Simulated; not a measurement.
This script for a relaxation of cell and ions of K₂YInF₆, space group Fm-3m with the Python package of the program (0.2.0) holds a mistake.

`vcrelax_k2yinf6.py`
```python
import dft as az
from ase import Atoms
from ase.data import atomic_numbers
from ase.io import write
import matplotlib.pyplot as plt
import numpy as np
import spglib

def edges_and_angles(cell):
    cell = np.asarray(cell)
    a, b, c = np.linalg.norm(cell, axis=1)
    cosines = cell[1] @ cell[2] / (b * c), cell[0] @ cell[2] / (a * c), cell[0] @ cell[1] / (a * b)
    return (a, b, c, *np.degrees(np.arccos(cosines)))


def main() -> None:
    vectors = np.array([
        [0.0, 4.77472, 4.77472],
        [4.77472, 0.0, 4.77472],
        [4.77472, 4.77472, 0.0],
    ])
    cell = (
        az.Lattice.of(vectors)
        .atom('K', (0.75, 0.75, 0.75))
        .atom('K', (0.25, 0.25, 0.25))
        .atom('Y', (0.0, 0.0, 0.0))
        .atom('In', (0.5, 0.5, 0.5))
        .atom('F', (0.77141, 0.22859, 0.22859))
        .atom('F', (0.22859, 0.22859, 0.77141))
        .atom('F', (0.22859, 0.77141, 0.77141))
        .atom('F', (0.22859, 0.77141, 0.22859))
        .atom('F', (0.77141, 0.22859, 0.77141))
        .atom('F', (0.77141, 0.77141, 0.22859))
    )

    model = (
        cell.calculation()
        .occupations('Fixed')
        .functional('lda')
        .basis(470)
        .kpoints(3, center='gamma')
        .relax(max_steps=30, force_tolerance=1e-09, fix_cell=['c/a', 'angles'], stress_tolerance=0.1)
    )
    steps = []


    def collect(event):
        if event['event'] == 'relax_step':
            steps.append(event['data'])


    out = model.session().plan().execute(on_event=collect)
    report = out.report
    for s in steps:
        flag = '' if s['accepted'] else '  (rejected)'
        print('step %2d  E = %.5f eV  largest force component = %.4f eV/A%s' % (s['step'], s['lagrangian_ev'], s['allowed_force_max_ev_ang'], flag))

    first, last = steps[0], steps[-1]
    symbols = [site.symbol for site in out.lattice.sites]
    print(f'energy gained {first["lagrangian_ev"] - last["lagrangian_ev"]:.4f} eV in {len(steps) - 1} steps')
    for label, vectors in (('before', first['cell_ang']), ('after', out.lattice.cell_ang)):
        print(label, 'a b c (A) {:.4f} {:.4f} {:.4f}  angles {:.2f} {:.2f} {:.2f}'.format(*edges_and_angles(vectors)), f' V = {abs(np.linalg.det(vectors)):.3f} A^3')
    print('final stress xx yy zz (GPa, compression positive):', np.round(np.diag(report['stress_gpa']), 3) + 0.0)

    fig, (top, bottom) = plt.subplots(2, 1, sharex=True, figsize=(4.5, 4))
    top.plot([s['lagrangian_ev'] - last['lagrangian_ev'] for s in steps], 'o-')
    top.set_ylabel('E - E(final) (eV)')
    bottom.semilogy([max(s['allowed_force_max_ev_ang'], 1e-6) for s in steps], 's-')
    bottom.set(xlabel='step', ylabel='largest force (eV/A)')
    fig.tight_layout()
    fig.savefig('relax.png', dpi=100)

    fractions = [site.position_frac for site in out.lattice.sites]
    numbers = [atomic_numbers[s] for s in symbols]
    for tolerance in (1e-3, 1e-2, 1e-1):
        print(f'space group at {tolerance} A:', spglib.get_spacegroup((out.lattice.cell_ang, fractions, numbers), symprec=tolerance))

    relaxed = Atoms(symbols, positions=[site.position_ang for site in out.lattice.sites], cell=out.lattice.cell_ang, pbc=True)
    write('relaxed.vasp', relaxed, format='vasp')

    for key in ('converged', 'n_iterations', 'n_electrons', 'n_kpoints', 'n_pw', 'n_symmetry_ops', 'free_energy_ev', 'fermi_energy_ev'):
        print(f'{key:18s} {report[key]}')


if __name__ == '__main__':
    main()
```

Output of `python vcrelax_k2yinf6.py`:
```text
DeckWarning: crystal.symmetry: narrowed to the stabiliser of the fixed cell quantities (relax.cell.fix) — unitary ops 48 → 4. The narrowing is safe, since a smaller group never makes results wrong: the run goes on under it, on as many k-points as the starting group would need, or more. Excluded: 44 operations that would move a fixed cell quantity at a test strain (relax.cell.fix fixes alpha, beta, gamma, c/a). The cell can leave their symmetry as it relaxes.
Traceback (most recent call last):
  File "vcrelax_k2yinf6.py", line 86, in <module>
    main()
    ~~~~^^
  File "vcrelax_k2yinf6.py", line 52, in main
    out = model.session().plan().execute(on_event=collect)
dft.NonConvergedError: variable-cell relaxation did not converge after 30 steps: max|allowed force component| = 5.10e-7 eV/Å (threshold 1.0e-9), largest principal stress residual = 4.42e-6 GPa on the free part of the cell (threshold 1.0e-1). Raise `relax.max_steps` over both its present limit and 30, loosen the thresholds, or start from a cell closer to the target (`relax.cell.p_target` or `relax.cell.sigma_target`). Where this run's directory can be resumed (`checkpoint.write`), a resume goes on for up to `relax.max_steps` more
The last result that the run could keep is in <dir> where next_state_free_energy_ev on a file's second line is a number, the run has left its state, where lower_state_in_no_save there is true it has gone on to a lower one that no save has, where lower_state_not_kept there is true it has shown a lower one that it does not keep, where withdrawn there is true it has taken that telling back, where relaxation_convergence_pending there is true the relaxation had not been seen to end on it, where checkpoint_pending there is true a resume need not go on from it, and where ended_on there is non_converged, with further_exchange_loops ahead (goes_on_to, as later_telling there has it, where it stands), the run gives no result, that one neither; one whose goes_on_to is unconverged_end is of a structure not shown to be relaxed.
```
(Warnings from the package without file and line.)

Find the fault and give the corrected script.

The fault: force tolerance out of reach. The correction:

```diff
--- before
+++ after
@@ -41,3 +41,3 @@
         .kpoints(3, center='gamma')
-        .relax(max_steps=30, force_tolerance=1e-09, fix_cell=['c/a', 'angles'], stress_tolerance=0.1)
+        .relax(max_steps=30, fix_cell=['c/a', 'angles'], stress_tolerance=0.1)
     )
```

The mended script runs so:

```console
$ python vcrelax_k2yinf6.py
DeckWarning: crystal.symmetry: narrowed to the stabiliser of the fixed cell quantities (relax.cell.fix) — unitary ops 48 → 4. The narrowing is safe, since a smaller group never makes results wrong: the run goes on under it, on as many k-points as the starting group would need, or more. Excluded: 44 operations that would move a fixed cell quantity at a test strain (relax.cell.fix fixes alpha, beta, gamma, c/a). The cell can leave their symmetry as it relaxes.
step  1  E = -16970.40744 eV  largest force component = 0.3572 eV/A
step  2  E = -16970.74183 eV  largest force component = 0.0070 eV/A
step  3  E = -16970.73949 eV  largest force component = 0.0070 eV/A
energy gained 0.3320 eV in 2 steps
before a b c (A) 6.7525 6.7525 6.7525  angles 60.00 60.00 60.00  V = 217.708 A^3
after a b c (A) 6.4891 6.4891 6.4891  angles 60.00 60.00 60.00  V = 193.216 A^3
final stress xx yy zz (GPa, compression positive): [0.013 0.013 0.013]
space group at 0.001 A: Fm-3m (225)
space group at 0.01 A: Fm-3m (225)
space group at 0.1 A: Fm-3m (225)
converged          True
n_iterations       5
n_electrons        84.0
n_kpoints          10
n_pw               4477
n_symmetry_ops     4
free_energy_ev     -16970.739489980264
fermi_energy_ev    4.699131554222311
```
(Warnings from the package without file and line.)

`relaxed.vasp`, as written:
```text
K  Y  In F
 1.0000000000000000
    -0.0000000188895689    4.5885050486172059    4.5885050108380678
     4.5885049541693608    0.0000000377791379    4.5885049541693608
     4.5885050108380678    4.5885050486172059   -0.0000000188895690
 K   Y   In  F
   2   1   1   6
Cartesian
  6.8827571844752651  6.8827572684898906  6.8827571844752651
  2.2942527616425945  2.2942528665236588  2.2942527616425945
  0.0000000000000000 -0.0000000000000000  0.0000000000000000
  4.5885049730589298  4.5885050675067749  4.5885049730589298
  2.1252378295936332  4.5885052332801344  4.5885052729632267
  4.5885052729632267  4.5885052332801344  2.1252378295936332
  7.0517721165242255  4.5885049017334136  4.5885046731546328
  4.5885051183246768  2.1252374882543714  4.5885051183246759
  4.5885048277931837  7.0517726467591775  4.5885048277931837
  4.5885046731546328  4.5885049017334136  7.0517721165242255
```

What to keep in mind:
- Absolute energies stand on the zero of these potentials, so only differences at equal settings mean something. A total without «per atom» is that of the cell as typed.
- No spin polarisation was allowed.
- The Fermi level of a run with fixed occupations marks the highest occupied state on its mesh, not mid-gap.
- Only differences from the Fermi energy are physical; the zero of the scale is a convention.
- Energies along a relaxation are free energies. Rows at an unchanged volume are solved on a plane-wave basis chosen afresh for that cell, so the energy jumps there and such rows are no steps of the walk.
- Edges and angles are those of the cell as typed, here a primitive one, not of the conventional cell.
- The structure comes from a database of computed cells and needn't be a stable or known phase.
- Run time: 14 s on 1 thread of Arm Neoverse V2, with other jobs on the host, peak memory 0.66 GiB.

(Lines on the test bed's own set-up are left out of the output.)
